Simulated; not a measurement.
# CaF3: magnetic order and moments, part 2 of 3

The task, for CaF3: make a base run at the listed cell, then find which magnetic order is lowest.

DFT r2SCAN, scalar-relativistic, plane waves, PAW. The steps go on from the part before.

## Step 6: Start: large parallel starting moments

Contents of input.yaml:

```yaml
crystal:
  lattice:
    - [-1.899407, 1.899407, 3.222683]
    - [1.899407, -1.899407, 3.222683]
    - [1.899407, 1.899407, -3.222683]
  atoms:
    - { symbol: Ca, position: [0.0, 0.0, 0.0] }
    - { symbol: F, position: [0.75, 0.25, 0.5] }
    - { symbol: F, position: [0.25, 0.75, 0.5] }
    - { symbol: F, position: [0.5, 0.5, 0.0], spin: 2.5 }
basis:
  ecutwfc: 500
kpoints:
  mp_grid: { grid: [16, 16, 16] }
hamiltonian:
  xc: r2scan
scf:
  occupations: { method: gaussian, width: 0.1 }
  lower_state_search: "off"
output:
  forces: true
  stress: true
  eigenvalues: true
  populations: true
magnetization:
  spin_polarized: true
```

Launch:

```console
dft run input.yaml --threads 1 --pin off --max-ram 2560MiB --backend cpu --events-out ev --progress --plain --runs-dir out
```

The log of the run:

```text
Warning: RAYON_NUM_THREADS=1 ignored (pool sized by the plan → 1); use --threads N
Engine: dft, x86_64-unknown-linux-gnu
Pseudopotentials: kind: paw
Pseudopotential: Ca, paw, valence charge 10, recommended cutoff 500 eV (meta_gga), Ca.paw
Pseudopotential: F, paw, valence charge 7, recommended cutoff 500 eV (meta_gga), F.paw
Functional definition: r2SCAN
  parameter k0 = 0.174
  parameter k1 = 0.065
  parameter a1 = 4.9479
  exchange = r2scan_x(k0 = k0, k1 = k1, a1 = a1)
  correlation = r2scan_c
Crystal: 4 atoms, lattice volume = 46.506 Å³
Basis set: ecut = 500 eV, 1175 PW (Γ), exchange–correlation on 128×128×128 points (64 copies of the dense FFT grid, shifted against one another)
Bands: 21, of which v1, the nominal top of the filled ones, is band 16 counted from 1 (15 counted from 0)
Symmetry: 16 space group operations
Space group: I4/mmm (ITA 139), of the structure as read, at distance tolerance 3.6e-5 Å
Magnetic group: BNS 139.531 (UNI 1191), of the structure as read, at distance tolerance 3.6e-5 Å
k-points: 349 of 4096
Non-local potential: Ca, projectors of the file, l = 0: 3, l = 1: 2, l = 2: 2
Non-local potential: F, projectors of the file, l = 0: 2, l = 1: 2, l = 2: 1
PAW form: soft (Blöchl's): semilocal exchange-correlation on the pseudo side does not see the compensation charge
PAW frozen core: Ca, regenerated for the run's functional (the file was generated under x = pbe(κ = 0.804, μ = 0.2195149727645171), c = pbe(β = 0.06672455060314922))
PAW frozen core: F, regenerated for the run's functional (the file was generated under x = pbe(κ = 0.804, μ = 0.2195149727645171), c = pbe(β = 0.06672455060314922))
PAW one-centre angular grid: Ca, 302 points (default); XC on 160 Gauss nodes
PAW one-centre angular grid: F, 302 points (default); XC on 160 Gauss nodes
Initial density: superposition of atomic densities (chi_scale 0.1, normalization cell, long waves kept (reshape's long-wave potential 0.00 eV rms))
Starting moments: Σ|m| = 2.5 μB on 1 of 4 sites
Initial wavefunctions: pseudopotential atomic-orbital guess
Functional: x = r2scan, c = r2scan; τ floored in thin density (d = 2e-4 eV/Å³)
SCF iter   1: F=-4244.738987 eV  HF=-4256.538784 eV  |F-HF|=1.18e1  |Δ(HF+E_count)|=         —  Δρ=1.33e-1 (↑1.33e-1 ↓7.78e-2)  dr2=1.40e1  dr2_τ=1.54e-1  dr2_m=2.13e0  M=1.000 μB ∫|m|=1.509 μB  β_m=0.30  ethr=3.10e-3  ⟨swp⟩=7.8  Hψ=91732  notcnv=0
preconditioner: auto → Kerker (q_TF=auto, 2.550 Å⁻¹)  [metal: Δε(μ)=0.006 eV  Ē_g=15.420 eV  σ=0.100 eV  W_gap=0.03  n_scr=14 (ndim 8)  ℏωp=29.3 eV  f_vac=0.000  D(μ)=1.06/eV (n_scr^D=10)]
spin=Collinear: Kerker preconditioning applied to the charge; magnetization (m = ρ↑ − ρ↓) channel mixes plain (no charge-response kernel on spin).
SCF iter   2: F=-4251.790562 eV  HF=-4254.601065 eV  |F-HF|=2.81e0  |Δ(HF+E_count)|=    1.94e0  Δρ=8.17e-2 (↑8.17e-2 ↓7.14e-2)  dr2=4.34e0  dr2_τ=6.05e-2  dr2_m=1.65e0  M=1.000 μB ∫|m|=1.234 μB  β_m=0.30  ethr=3.10e-3  ⟨swp⟩=2.9  Hψ=35902  notcnv=0  defer=758  κ⁻¹=1.0e0(r=1)
SCF iter   3: F=-4253.617962 eV  HF=-4253.873681 eV  |F-HF|=2.56e-1  |Δ(HF+E_count)|=   7.27e-1  Δρ=6.25e-2 (↑4.76e-2 ↓6.25e-2)  dr2=1.10e0  dr2_τ=3.95e-2  dr2_m=1.10e0  M=1.000 μB ∫|m|=1.160 μB  β_m=0.30  ethr=3.10e-3  ⟨swp⟩=3.5  Hψ=37480  notcnv=0  defer=858  κ⁻¹=2.0e-2(r=2)
SCF iter   4: F=-4253.937518 eV  HF=-4253.749525 eV  |F-HF|=1.88e-1  |Δ(HF+E_count)|=   1.24e-1  Δρ=5.04e-2 (↑3.61e-2 ↓5.04e-2)  dr2=2.81e-1  dr2_τ=2.81e-2  dr2_m=7.28e-1  M=1.000 μB ∫|m|=1.135 μB  β_m=0.30  ethr=3.10e-3  ⟨swp⟩=3.0  Hψ=28141  notcnv=0  defer=879  κ⁻¹=4.9e-3(r=3)
SCF iter   5: F=-4253.937506 eV  HF=-4253.866102 eV  |F-HF|=7.14e-2  |Δ(HF+E_count)|=   1.17e-1  Δρ=3.52e-2 (↑3.52e-2 ↓2.37e-2)  dr2=1.09e-1  dr2_τ=9.73e-3  dr2_m=3.53e-1  M=1.000 μB ∫|m|=1.120 μB  β_m=0.30  ethr=9.08e-4  ⟨swp⟩=2.1  Hψ=29184  notcnv=0  defer=873  κ⁻¹=4.3e-4(r=4)
SCF iter   6: F=-4254.009718 eV  HF=-4253.927138 eV  |F-HF|=8.26e-2  |Δ(HF+E_count)|=   6.10e-2  Δρ=2.60e-2 (↑2.60e-2 ↓2.08e-2)  dr2=3.73e-2  dr2_τ=7.83e-3  dr2_m=2.22e-1  M=1.000 μB ∫|m|=1.111 μB  β_m=0.30  ethr=3.52e-4  ⟨swp⟩=1.9  Hψ=24213  notcnv=0  defer=872  κ⁻¹=2.3e-4(r=5)
SCF iter   7: F=-4254.021494 eV  HF=-4253.981611 eV  |F-HF|=3.99e-2  |Δ(HF+E_count)|=   5.45e-2  Δρ=2.21e-2 (↑1.69e-2 ↓2.21e-2)  dr2=2.70e-2  dr2_τ=5.45e-3  dr2_m=1.59e-1  M=1.000 μB ∫|m|=1.104 μB  β_m=1.20  ethr=1.20e-4  ⟨swp⟩=2.6  Hψ=31109  notcnv=0  defer=858
Mixer restart at iter 7: flushing history
spin-set hold released at iteration 7 (site moments contracting): the magnetisation degrees of freedom join the quasi-Newton model from the next iteration; the mixer history was flushed
SCF iter   8: F=-4254.000622 eV  HF=-4254.009601 eV  |F-HF|=8.98e-3  |Δ(HF+E_count)|=   2.80e-2  Δρ=9.01e-3 (↑3.87e-3 ↓9.01e-3)  dr2=6.77e-2  dr2_τ=8.04e-4  dr2_m=4.27e-3  M=1.000 μB ∫|m|=1.093 μB  β_m=1.20  ethr=8.71e-5  ⟨swp⟩=2.0  Hψ=28093  notcnv=0  defer=849  κ⁻¹=1.0e0(r=1)
SCF iter   9: F=-4254.026993 eV  HF=-4254.017446 eV  |F-HF|=9.55e-3  |Δ(HF+E_count)|=   7.84e-3  Δρ=3.88e-3 (↑3.88e-3 ↓3.65e-3)  dr2=2.77e-2  dr2_τ=1.25e-4  dr2_m=8.51e-5  M=1.000 μB ∫|m|=1.089 μB  β_m=1.20  ethr=8.71e-5  ⟨swp⟩=2.2  Hψ=25198  notcnv=0  defer=835  κ⁻¹=9.6e-2(r=2)
SCF iter  10: F=-4254.043287 eV  HF=-4254.035854 eV  |F-HF|=7.43e-3  |Δ(HF+E_count)|=   1.84e-2  Δρ=2.42e-3 (↑1.92e-3 ↓2.42e-3)  dr2=3.36e-3  dr2_τ=2.24e-4  dr2_m=4.04e-4  M=1.000 μB ∫|m|=1.085 μB  β_m=1.20  ethr=8.71e-5  ⟨swp⟩=2.2  Hψ=25768  notcnv=0  defer=762  κ⁻¹=1.7e-2(r=3)
SCF iter  11: F=-4254.043709 eV  HF=-4254.040384 eV  |F-HF|=3.33e-3  |Δ(HF+E_count)|=   4.53e-3  Δρ=1.27e-3 (↑1.15e-3 ↓1.27e-3)  dr2=2.21e-3  dr2_τ=4.45e-5  dr2_m=1.98e-4  M=1.000 μB ∫|m|=1.085 μB  β_m=1.20  ethr=1.08e-5  ⟨swp⟩=2.2  Hψ=27687  notcnv=0  defer=704  κ⁻¹=1.5e-3(r=4)
SCF iter  12: F=-4254.044271 eV  HF=-4254.044846 eV  |F-HF|=5.75e-4  |Δ(HF+E_count)|=   4.46e-3  Δρ=9.32e-4 (↑4.53e-4 ↓9.32e-4)  dr2=9.56e-4  dr2_τ=1.57e-5  dr2_m=1.14e-4  M=1.000 μB ∫|m|=1.081 μB  β_m=1.20  ethr=7.14e-6  ⟨swp⟩=2.0  Hψ=28289  notcnv=0  defer=700  κ⁻¹=5.3e-4(r=5)
SCF iter  13: F=-4254.044471 eV  HF=-4254.043389 eV  |F-HF|=1.08e-3  |Δ(HF+E_count)|=   1.46e-3  Δρ=6.31e-4 (↑3.83e-4 ↓6.31e-4)  dr2=1.46e-4  dr2_τ=5.71e-6  dr2_m=3.58e-5  M=1.000 μB ∫|m|=1.079 μB  β_m=1.20  ethr=3.09e-6  ⟨swp⟩=2.0  Hψ=26850  notcnv=0  defer=699  κ⁻¹=1.7e-4(r=6)
SCF iter  14: F=-4254.044719 eV  HF=-4254.044443 eV  |F-HF|=2.75e-4  |Δ(HF+E_count)|=   1.05e-3  Δρ=4.93e-4 (↑2.02e-4 ↓4.93e-4)  dr2=9.97e-5  dr2_τ=2.44e-6  dr2_m=1.53e-5  M=1.000 μB ∫|m|=1.080 μB  β_m=1.20  ethr=4.69e-7  ⟨swp⟩=2.0  Hψ=28100  notcnv=0  defer=698  κ⁻¹=7.1e-5(r=7)
SCF iter  15: F=-4254.044766 eV  HF=-4254.044714 eV  |F-HF|=5.18e-5  |Δ(HF+E_count)|=   2.70e-4  Δρ=1.12e-4 (↑7.12e-5 ↓1.12e-4)  dr2=7.62e-6  dr2_τ=2.81e-7  dr2_m=1.71e-6  M=1.000 μB ∫|m|=1.082 μB  β_m=1.20  ethr=3.22e-7  ⟨swp⟩=2.0  Hψ=26072  notcnv=0  defer=698  κ⁻¹=6.5e-6(r=8)
SCF iter  16: F=-4254.044787 eV  HF=-4254.044769 eV  |F-HF|=1.86e-5  |Δ(HF+E_count)|=   5.51e-5  Δρ=8.08e-5 (↑3.68e-5 ↓8.08e-5)  dr2=3.61e-6  dr2_τ=9.54e-8  dr2_m=6.33e-7  M=1.000 μB ∫|m|=1.082 μB  β_m=1.20  ethr=2.46e-8  ⟨swp⟩=2.0  Hψ=24930  notcnv=0  defer=698  κ⁻¹=2.1e-5(r=8)
SCF iter  17: F=-4254.044795 eV  HF=-4254.044795 eV  |F-HF|=4.81e-8  |Δ(HF+E_count)|=   2.62e-5  Δρ=3.14e-5 (↑2.63e-5 ↓3.14e-5)  dr2=7.93e-7  dr2_τ=2.70e-8  dr2_m=8.79e-9  M=1.000 μB ∫|m|=1.081 μB  β_m=1.20  ethr=1.16e-8  ⟨swp⟩=2.1  Hψ=24963  notcnv=0  defer=698  κ⁻¹=4.5e-6(r=8)
SCF iter  18: F=-4254.044794 eV  HF=-4254.044792 eV  |F-HF|=1.83e-6  |Δ(HF+E_count)|=   2.70e-6  Δρ=2.66e-5 (↑1.61e-5 ↓2.66e-5)  dr2=3.60e-7  dr2_τ=1.82e-8  dr2_m=9.89e-8  M=1.000 μB ∫|m|=1.081 μB  β_m=1.20  ethr=2.56e-9  ⟨swp⟩=2.0  Hψ=24142  notcnv=0  defer=698  κ⁻¹=2.1e-5(r=8)
SCF iter  19: F=-4254.044795 eV  HF=-4254.044794 eV  |F-HF|=7.57e-7  |Δ(HF+E_count)|=   1.72e-6  Δρ=1.31e-5 (↑7.72e-6 ↓1.31e-5)  dr2=7.04e-8  dr2_τ=4.59e-9  dr2_m=1.93e-8  M=1.000 μB ∫|m|=1.081 μB  β_m=1.20  ethr=3.23e-10  ⟨swp⟩=7.9  Hψ=75718  notcnv=0  κ⁻¹=1.0e-5(r=8)
SCF iter  20: F=-4254.044795 eV  HF=-4254.044795 eV  |F-HF|=2.23e-7  |Δ(HF+E_count)|=   8.23e-7  Δρ=8.43e-6 (↑3.89e-6 ↓8.43e-6)  dr2=2.08e-8  dr2_τ=9.94e-10  dr2_m=9.06e-9  M=1.000 μB ∫|m|=1.081 μB  β_m=1.20  ethr=2.27e-10  ⟨swp⟩=4.9  Hψ=53953  notcnv=0  κ⁻¹=3.5e-6(r=8)
SCF iter  21: F=-4254.044795 eV  HF=-4254.044795 eV  |F-HF|=2.63e-8  |Δ(HF+E_count)|=   2.65e-7  Δρ=4.09e-6 (↑2.51e-6 ↓4.09e-6)  dr2=5.74e-9  dr2_τ=2.61e-10  dr2_m=8.96e-10  M=1.000 μB ∫|m|=1.081 μB  ethr=6.71e-11  ⟨swp⟩=4.3  Hψ=51528  notcnv=0
SCF 1 converged in 21 iterations: F = -4254.044795 eV  dr2 = 5.74e-9
this state was not tested for a lower state beside it, because the mixer in use, unlike msr1, does not test its closes by its own steps (another_mixer; see scf.mixing.algorithm and scf.lower_state_search)
SCF converged after 21 iterations
Magnetization: 1.0000 μB (16.0000 up, 15.0000 down)
Absolute magnetization: 1.0825 μB (∫|ρ↑−ρ↓|, with the PAW one-centre terms)
Spin contamination: 0.0037 ħ² per cell (⟨S²⟩ above its minimum at these occupations)
Per-site moments (μB) at R_I (Å): [(-0.003952068060443623, 1.0274619341492346), (0.19607568029401354, 1.0274619341492346), (0.1960756802940135, 1.0274619341492346), (0.6304801728879266, 1.0274619341492346)]
Free energy (F): -4254.044795 eV
Harris-Foulkes:  -4254.044795 eV  (|F-HF|=2.63e-8)
Internal energy: -4254.040199 eV  (E = F + TS)
E sigma→0 (E₀):  -4254.042497 eV
Entropy (-TS):   -0.004596 eV (-1.149 meV/atom)
Fermi energy:    3.611142 eV
--- Per-component energies (eV) ---
  E_band       = -236.920130
  E_kinetic    = 896.443184
  E_local      = -2057.536243  (includes V_loc(G=0)·N_el)
  E_nonlocal   = 282.131153
  E_hartree    = 706.662925
  E_xc         = -373.729094
  E_vxc        = -541.212927  (∫ρ·V_xc dr)
  E_paw        = -1471.257699  (= ΣΔE_a)
  E_vpaw       = -267.250648  (= ΣTr[D̂ρ^β])
  E_aug_tail   = 0.003114  (compensation charges beyond the density's cutoff)
  E_vtau       = 37.177238  (kinetic-family band-sum trace: ∫τ·v_τ [+ j·A + Jᵃ·Aᵃ] dr)
  E_ewald      = -2236.442699
  E_core_change = -0.314840  (= ΣΔE_core)
  E_smearing   = -0.004596  (= −TS)
  E_closure    = 0.000000  (closes the sum)
  Σ components = -4254.044795   (vs F -4254.044795, Δ=0.00e0)
--- Forces (eV/Å), atoms counted from 1 ---
  atom   1  Ca    -0.00000000     0.00000000     0.00000000
  atom   2  F      0.00000000    -0.00000000     0.00000000
  atom   3  F      0.00000000    -0.00000000     0.00000000
  atom   4  F     -0.00000000     0.00000000    -0.00000000
  max |Σ_I F_I| component: 6.07e-18 eV/Å
--- Stress (GPa, compression-positive) ---
       -1.873094       0.000000       0.000000
        0.000000      -1.873094      -0.000000
        0.000000       0.000000      -5.335920
  P = ⅓ Tr σ = -3.0274 GPa (-30.274 kbar)
--- Band table (eV; the first three rows and the last of 698) ---
  k-point 0 ↑: bands = ["-34.7129", "-19.7387", "-17.7295", "-17.3908", "-14.7733", "-14.7733", "-14.7581", "-0.8472", "0.6902", "0.6902", "1.0074", "1.0074", "1.4330", "2.4809", "3.0815", "3.0815", "12.0753", "12.9301", "12.9730", "13.5245", "14.2996"]
  k-point 1 ↑: bands = ["-34.7119", "-19.7352", "-17.7344", "-17.4031", "-14.7775", "-14.7608", "-14.7591", "-0.8735", "0.6001", "0.6665", "1.0533", "1.0760", "1.5456", "2.4655", "2.9790", "3.0792", "12.1506", "12.9770", "13.1088", "13.5448", "14.2635"]
  k-point 2 ↑: bands = ["-34.7089", "-19.7232", "-17.7500", "-17.4379", "-14.7897", "-14.7621", "-14.7266", "-0.9392", "0.4242", "0.6102", "1.1751", "1.2747", "1.7855", "2.4207", "2.6978", "3.0723", "12.3371", "13.0977", "13.5135", "13.6040", "14.1567"]
  k-point 348 ↓: bands = ["-34.7024", "-17.9457", "-17.8368", "-17.0305", "-14.8127", "-14.8127", "-14.3035", "0.4847", "0.4847", "1.4291", "2.7884", "2.8693", "2.8693", "3.0270", "3.2415", "3.2415", "12.0053", "12.4632", "13.2865", "13.7711", "13.7711"]
--- Löwdin populations: 4 sites ---
  site symbol       q [e]    m [muB]
     0     Ca      8.2612    -0.0081
     1      F      7.6451     0.1960
     2      F      7.6451     0.1960
     3      F      7.2890     0.6313
  spilling = 0.005151 (of n_electrons = 31.000000)
```

It took 5.7 min on 1 thread of Intel Xeon at 2.50GHz (Skylake/Cascade Lake), shared host; peak memory 0.96 GiB.

This run gives -1063.5106 eV/atom at zero smearing, pressure -3.03 GPa and no gap on the mesh. Site moments in spheres: F +0.20 (×2), F +0.63 μB; cell moment 1.00 μB. The log warns that the state wasn't tested for a lower one.

(Continued in part 3 of 3.)
